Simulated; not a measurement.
# SiGeF (quartet): correlated methods under varied settings at a displaced geometry (v1)

Aim: run SiGeF (quartet) at one geometry under a spread of methods and options, and see what each costs and gives.

Method: the settings change from run to run; program: unnamed code, Gaussian basis.

31 further runs of the same task are left out: 12 for a known fault of the program, 8 that didn't finish, 11 set aside as unsound or not needed.

**1. What is computed**

The geometry is a PBE0/def2-TZVP stationary point (not a proven minimum) with its atoms shifted at random (size 0.040 Å). No spin-orbit coupling is included. The filled d shell of Ge may be among the frozen orbitals whatever the setting's name suggests; the logs give the count.

3 atoms, charge 0, spin multiplicity 4.

Atoms are counted from 1 here; the program's logs count them from 0.

Bond lengths: F1–Si2 1.604 Å, Si2–Ge3 2.426 Å. Angles: F1–Si2–Ge3 114.3°.

**2. HF/STO-3G**

File in.yaml:

```yaml
crystal:
  periodic: [false, false, false]
  atoms:
    - {symbol: F, position_ang: [-0.028400, -0.666042, 2.274898]}
    - {symbol: Si, position_ang: [-0.029233, 0.576339, 1.260997]}
    - {symbol: Ge, position_ang: [0.018731, -0.048638, -1.082532]}
basis:
  gaussian: {orbitals: STO-3G, fitting: {mean_field: def2-universal-jkfit}}
magnetization: {spin_polarized: false, initial_magnetization: 3}
hamiltonian: {xc: hf}
output: {forces: true, orbitals: {seedname: orbitals}}
```

Command:

```bash
> dft run in.yaml --threads 1 --pin off --events-out ev --progress --plain --max-ram 2393MiB
```

The program printed:

```text
Functional definition: HF
  name "HF"
  cite "Fock, Z. Phys. 61, 126 (1930) doi:10.1007/BF01340294"
  parent pbe
  exchange = exact_x
  correlation = 0
471 factors; integrals over basis functions are off by at most 1.6e-2 eV
mean field evaluation 1: about -66265.2353 eV, gradient 1.7e1 eV
mean field evaluation 2: about -66266.4452 eV, gradient 8.8e0 eV
mean field evaluation 4: about -66267.0218 eV, gradient 7.4e-1 eV
mean field evaluation 8: about -66267.0998 eV, gradient 9.5e-2 eV
mean field evaluation 16: about -66267.0788 eV, gradient 4.3e-1 eV
mean field evaluation 32: about -66267.0855 eV, gradient 3.2e-1 eV
mean field -66267.10001192 eV, -2435.2710079844 hartree, gradient 1.4e-5 eV, S^2 3.750000; 0 other end points of the search recorded, 0 dependent functions left out
the calculation of the forces begins
reference -66267.10001192 eV, -2435.2710079844 hartree; 29, 26 occupied and 3, 6 virtual orbitals, 471 factors
Total energy: -66267.10001192 eV, -2435.2710079844 hartree
Atom 0 at    -0.028400    -0.666042     2.274898 Å, force     0.019662    -0.339585    -0.889296 eV/Å
Atom 1 at    -0.029233     0.576339     1.260997 Å, force    -0.000958     0.599270    -0.455668 eV/Å
Atom 2 at     0.018731    -0.048638    -1.082532 Å, force    -0.018704    -0.259685     1.344964 eV/Å
Dipole moment:    -0.006570     0.170594     0.248224 e Å
```

It took 0.45 s on 1 thread of Arm Neoverse V2, shared host.

**3. HF/cc-pVDZ**

Changes to in.yaml since step 2:

```diff
@@ -7,5 +7,5 @@
 basis:
-  gaussian: {orbitals: STO-3G, fitting: {mean_field: def2-universal-jkfit}}
+  gaussian: {orbitals: cc-pVDZ}
 magnetization: {spin_polarized: false, initial_magnetization: 3}
 hamiltonian: {xc: hf}
-output: {forces: true, orbitals: {seedname: orbitals}}
+output: {orbitals: {seedname: orbitals}}
```

Launched as before.

The program printed:

```text
Functional definition: HF
  name "HF"
  cite "Fock, Z. Phys. 61, 126 (1930) doi:10.1007/BF01340294"
  parent pbe
  exchange = exact_x
  correlation = 0
643 factors; integrals over basis functions are off by at most 7.5e-4 eV
mean field evaluation 1: about -67038.8253 eV, gradient 2.4e1 eV
mean field evaluation 2: about -67038.8315 eV, gradient 2.4e1 eV
mean field evaluation 4: about -67040.2312 eV, gradient 1.3e0 eV
mean field evaluation 8: about -67040.2538 eV, gradient 1.8e-3 eV
mean field evaluation 16: about -67040.0966 eV, gradient 1.3e0 eV
mean field evaluation 32: about -67040.1607 eV, gradient 6.2e-1 eV
mean field evaluation 64: about -67040.2538 eV, gradient 1.7e-5 eV
mean field -67040.25377696 eV, -2463.6838847873 hartree, gradient 1.7e-5 eV, S^2 3.750000; 0 other end points of the search recorded, 0 dependent functions left out
reference -67040.25377696 eV, -2463.6838847873 hartree; 29, 26 occupied and 30, 33 virtual orbitals, 643 factors
Total energy: -67040.25377696 eV, -2463.6838847873 hartree
```

It took 1.3 s on 1 thread of Arm Neoverse V2, shared host.

**4. CCSD/cc-pVDZ**

Changes to in.yaml since step 3:

```diff
@@ -8,4 +8,4 @@
   gaussian: {orbitals: cc-pVDZ}
-magnetization: {spin_polarized: false, initial_magnetization: 3}
-hamiltonian: {xc: hf}
-output: {orbitals: {seedname: orbitals}}
+magnetization: {spin_polarized: true, initial_magnetization: 3}
+hamiltonian: {xc: {name: PBE0}, pseudopotentials: {relativity: scalar}}
+correlation: {method: ccsd, electrons: outside_noble_gas}
```

Launched as before.

The program printed:

```text
Functional definition: PBE0
  name "PBE0"
  cite "Adamo & Barone, J. Chem. Phys. 110, 6158 (1999) doi:10.1063/1.478522"
  cite "Perdew, Burke & Ernzerhof, Phys. Rev. Lett. 77, 3865 (1996) doi:10.1103/PhysRevLett.77.3865"
  parent pbe
  parameter a = 0.25
  parameter kappa = 0.804
  parameter beta = 0.06672455060314922
  exchange = (1 - a)*pbe_x(kappa = kappa, mu = beta*pi^2/3) + a*exact_x
  correlation = pbe_c(beta = beta)
643 factors; integrals over basis functions are off by at most 7.6e-4 eV
mean field evaluation 1: about -67579.0160 eV, gradient 1.9e1 eV
mean field evaluation 2: about -67579.0611 eV, gradient 1.9e1 eV
mean field evaluation 4: about -67580.2777 eV, gradient 1.8e0 eV
mean field evaluation 8: about -67580.3047 eV, gradient 1.5e-1 eV
mean field evaluation 16: about -67580.3050 eV, gradient 6.1e-5 eV
mean field -67580.30497927 eV, -2483.5304004122 hartree, gradient 6.4e-6 eV, S^2 3.754744; 0 other end points of the search recorded, 0 dependent functions left out
20 core orbitals not correlated: weight in the atoms' cores, before any rotation towards them, 0.999 or more for the frozen orbitals, at most 0.000 for the correlated occupied ones
reference -67522.61181684 eV, -2481.4102157988 hartree; 9, 6 occupied and 30, 33 virtual orbitals, 643 factors
second order -8.96934739 eV of doubles, -0.29392002 eV of singles
cycle   1  -9.12511926 eV  change    1.2e-1 eV  update   1.1e-1
cycle   2  -9.43860529 eV  change   -3.1e-1 eV  update   4.8e-2
cycle   3  -9.52861942 eV  change   -9.0e-2 eV  update   1.6e-2
cycle   4  -9.53323205 eV  change   -4.6e-3 eV  update   5.8e-3
cycle   5  -9.53280702 eV  change    4.3e-4 eV  update   3.2e-3
cycle   6  -9.53359002 eV  change   -7.8e-4 eV  update   1.7e-3
cycle   7  -9.53351192 eV  change    7.8e-5 eV  update   8.6e-4
cycle   8  -9.53356291 eV  change   -5.1e-5 eV  update   4.3e-4
cycle   9  -9.53377153 eV  change   -2.1e-4 eV  update   2.0e-4
cycle  10  -9.53372578 eV  change    4.6e-5 eV  update   8.7e-5
cycle  11  -9.53371922 eV  change    6.6e-6 eV  update   4.0e-5
cycle  12  -9.53372709 eV  change   -7.9e-6 eV  update   1.8e-5
Total energy: -67532.14554393 eV, -2481.7605738073 hartree
Relativity: scalar
```

Wall time 3.2 s (1 thread of Arm Neoverse V2, shared host).

From the report: ⟨S²⟩ of the determinant 3.755 (pure quartet: 3.75); correlation -9.5337 eV; T1 0.014; largest double amplitude 0.09. The orbitals are Kohn-Sham ones, so correlation energy and T1 don't compare with those on Hartree-Fock orbitals.

**5. CCSD(T) on ROHF/cc-pVDZ**

File in.yaml:

```yaml
crystal:
  periodic: [false, false, false]
  atoms:
    - {symbol: F, position_ang: [-0.028400, -0.666042, 2.274898]}
    - {symbol: Si, position_ang: [-0.029233, 0.576339, 1.260997]}
    - {symbol: Ge, position_ang: [0.018731, -0.048638, -1.082532]}
basis:
  gaussian: {orbitals: cc-pVDZ, point_charges: [{charge: 0.50, position_ang: [3.276, 0.424, -0.160]}]}
magnetization: {spin_polarized: false, initial_magnetization: 3}
correlation: {method: ccsd_t, electrons: outside_noble_gas}
output: {forces: true}
```

The command is unchanged.

The program printed:

```text
Functional definition: HF
  name "HF"
  cite "Fock, Z. Phys. 61, 126 (1930) doi:10.1007/BF01340294"
  parent pbe
  exchange = exact_x
  correlation = 0
643 factors; integrals over basis functions are off by at most 7.5e-4 eV
mean field evaluation 1: about -67038.8321 eV, gradient 2.4e1 eV
mean field evaluation 2: about -67038.8386 eV, gradient 2.4e1 eV
mean field evaluation 4: about -67040.2096 eV, gradient 1.3e0 eV
mean field evaluation 8: about -67040.2331 eV, gradient 3.5e-3 eV
mean field evaluation 16: about -67040.2242 eV, gradient 1.3e-1 eV
mean field evaluation 32: about -67040.2057 eV, gradient 6.8e-1 eV
mean field evaluation 64: about -67037.7240 eV, gradient 5.6e0 eV
mean field evaluation 96: about -67036.8582 eV, gradient 1.7e0 eV
mean field evaluation 128: about -67038.1532 eV, gradient 2.4e0 eV
mean field -67040.23306885 eV, -2463.6831237782 hartree, gradient 6.6e-6 eV, S^2 3.750000; 7 other end points of the search recorded, 0 dependent functions left out
mean field evaluation 160: about -67040.3747 eV, gradient 2.1e-4 eV
determinant -67040.23306885 eV, -2463.6831237782 hartree, with singles and doubles -67049.57353280 eV, -2464.0263794972 hartree
determinant -67038.97189126 eV, -2463.6367763566 hartree, with singles and doubles -67048.02252040 eV, -2463.9693808428 hartree
determinant -67037.09681223 eV, -2463.5678684733 hartree, with singles and doubles -67046.76946490 eV, -2463.9233319024 hartree
determinant -67036.92737982 eV, -2463.5616419470 hartree, with singles and doubles -67046.37234070 eV, -2463.9087378573 hartree
20 core orbitals not correlated: weight in the atoms' cores, before any rotation towards them, 1.000 or more for the frozen orbitals, at most 0.000 for the correlated occupied ones
reference -67040.23306885 eV, -2463.6831237782 hartree; 9, 6 occupied and 30, 33 virtual orbitals, 643 factors
second order -8.60519977 eV of doubles, -0.06752131 eV of singles
cycle   1  -9.34058475 eV  change   -1.2e-4 eV  update   1.2e-3
cycle   2  -9.34038155 eV  change    2.0e-4 eV  update   7.7e-4
cycle   3  -9.34027691 eV  change    1.0e-4 eV  update   4.7e-4
cycle   4  -9.34042132 eV  change   -1.4e-4 eV  update   1.5e-4
cycle   5  -9.34063576 eV  change   -2.1e-4 eV  update   7.5e-5
cycle   6  -9.34064681 eV  change   -1.1e-5 eV  update   4.1e-5
cycle   7  -9.34061470 eV  change    3.2e-5 eV  update   2.2e-5
cycle   8  -9.34059747 eV  change    1.7e-5 eV  update   1.1e-5
cycle   9  -9.34059859 eV  change   -1.1e-6 eV  update   6.7e-6
cycle  10  -9.34060437 eV  change   -5.8e-6 eV  update   3.4e-6
cycle  11  -9.34060524 eV  change   -8.8e-7 eV  update   2.0e-6
cycle  12  -9.34060393 eV  change    1.3e-6 eV  update   1.1e-6
cycle  13  -9.34060374 eV  change    1.9e-7 eV  update   5.8e-7
cycle  14  -9.34060378 eV  change   -4.5e-8 eV  update   3.2e-7
perturbative correction -0.27528250 eV, -0.0101164453 hartree
the calculation of the forces begins
Total energy: -67049.84895513 eV, -2464.0365010812 hartree
Atom 0 at    -0.028400    -0.666042     2.274898 Å, force     0.001800    -1.559435     1.107102 eV/Å
Atom 1 at    -0.029233     0.576339     1.260997 Å, force    -0.057534     1.727658    -0.791337 eV/Å
Atom 2 at     0.018731    -0.048638    -1.082532 Å, force     0.084315    -0.155571    -0.272498 eV/Å
Dipole moment:    -0.204140     0.188351     0.044817 e Å
```

It took 10 s on 1 thread of Arm Neoverse V2, shared host.

From the report: correlation -9.6159 eV; T1 0.022; largest double amplitude 0.09.

**6. BCCD on ROHF/cc-pVDZ**

File in.yaml:

```yaml
crystal:
  periodic: [false, false, false]
  atoms:
    - {symbol: F, position_ang: [-0.028400, -0.666042, 2.274898]}
    - {symbol: Si, position_ang: [-0.029233, 0.576339, 1.260997]}
    - {symbol: Ge, position_ang: [0.018731, -0.048638, -1.082532]}
basis:
  gaussian: {orbitals: cc-pVDZ}
magnetization: {spin_polarized: false, initial_magnetization: 3}
correlation: {method: bccd, electrons: outside_noble_gas}
```

Same command.

The program printed:

```text
Functional definition: HF
  name "HF"
  cite "Fock, Z. Phys. 61, 126 (1930) doi:10.1007/BF01340294"
  parent pbe
  exchange = exact_x
  correlation = 0
643 factors; integrals over basis functions are off by at most 7.5e-4 eV
mean field evaluation 1: about -67038.8253 eV, gradient 2.4e1 eV
mean field evaluation 2: about -67038.8315 eV, gradient 2.4e1 eV
mean field evaluation 4: about -67040.2312 eV, gradient 1.3e0 eV
mean field evaluation 8: about -67040.2538 eV, gradient 1.8e-3 eV
mean field evaluation 16: about -67040.2452 eV, gradient 1.3e-1 eV
mean field evaluation 32: about -67040.2538 eV, gradient 3.5e-6 eV
mean field evaluation 64: about -67037.4450 eV, gradient 3.9e0 eV
mean field evaluation 96: about -67038.9051 eV, gradient 2.6e-2 eV
mean field evaluation 128: about -67037.2598 eV, gradient 7.8e-4 eV
mean field -67040.25377696 eV, -2463.6838847873 hartree, gradient 3.5e-6 eV, S^2 3.750000; 7 other end points of the search recorded, 0 dependent functions left out
mean field evaluation 160: about -67040.1324 eV, gradient 1.7e0 eV
determinant -67040.25377696 eV, -2463.6838847873 hartree, with singles and doubles -67049.58419687 eV, -2464.0267713944 hartree
determinant -67038.90518071 eV, -2463.6343247892 hartree, with singles and doubles -67047.93738533 eV, -2463.9662521866 hartree
determinant -67037.80696133 eV, -2463.5939659712 hartree, with singles and doubles -67047.18655427 eV, -2463.9386596541 hartree
determinant -67037.25984423 eV, -2463.5738597885 hartree, with singles and doubles -67046.91934347 eV, -2463.9288398385 hartree
20 core orbitals not correlated: weight in the atoms' cores, before any rotation towards them, 1.000 or more for the frozen orbitals, at most 0.000 for the correlated occupied ones
reference -67040.25377696 eV, -2463.6838847873 hartree; 9, 6 occupied and 30, 33 virtual orbitals, 643 factors
second order -8.59148188 eV of doubles, -0.06599193 eV of singles
cycle   1  -9.30396188 eV  change    2.6e-2 eV  update   1.2e-2
cycle   2  -9.30373076 eV  change    2.3e-4 eV  update   3.7e-3
cycle   3  -9.30423837 eV  change   -5.1e-4 eV  update   1.6e-3
cycle   4  -9.30250570 eV  change    1.7e-3 eV  update   6.7e-4
cycle   5  -9.30277552 eV  change   -2.7e-4 eV  update   3.6e-4
cycle   6  -9.30298855 eV  change   -2.1e-4 eV  update   1.5e-4
cycle   7  -9.30295662 eV  change    3.2e-5 eV  update   7.9e-5
cycle   8  -9.30295079 eV  change    5.8e-6 eV  update   4.0e-5
cycle   9  -9.30295343 eV  change   -2.6e-6 eV  update   2.2e-5
cycle  10  -9.30295222 eV  change    1.2e-6 eV  update   1.2e-5
Total energy: -67049.55672919 eV, -2464.0257619757 hartree
```

It took 6.5 s on 1 thread of Arm Neoverse V2, shared host.

From the report: correlation -9.3030 eV; largest double amplitude 0.09.

**7. All runs side by side**

Where basis and cores are those of an earlier UCCSDT(Q)/cc-pVDZ run (-67049.9355 eV), and the state is the same kind, the miss against it is given.

```tsv
level	correlated	functions	energy (eV)	from UCCSDT(Q) (meV)	time
HF/STO-3G		32	-66267.1000		0.45 s
HF/cc-pVDZ		59	-67040.2538	9681.7	1.3 s
CCSD/cc-pVDZ (on PBE0 orbitals, relativity set)	outside noble gas	59	-67532.1455		3.2 s
CCSD(T) on ROHF/cc-pVDZ (beside a point charge)	outside noble gas	59	-67049.8490		10 s
BCCD on ROHF/cc-pVDZ	outside noble gas	59	-67049.5567	378.8	6.5 s
```

**8. Outcome**

```
quantity                                                  value
    runs                                                      5
quickest                                      HF/STO-3G, 0.45 s
 slowest  CCSD(T) on ROHF/cc-pVDZ (beside a point charge), 10 s
```

What this shows: Total energies in different bases, with other cores or another treatment of relativity can't be set against each other. CCSD(T) on ROHF/cc-pVDZ (beside a point charge) took 22 times as long as HF/STO-3G; the jobs differ in more than the method. Hartree-Fock, CASSCF and CASCI lack dynamic correlation by design.
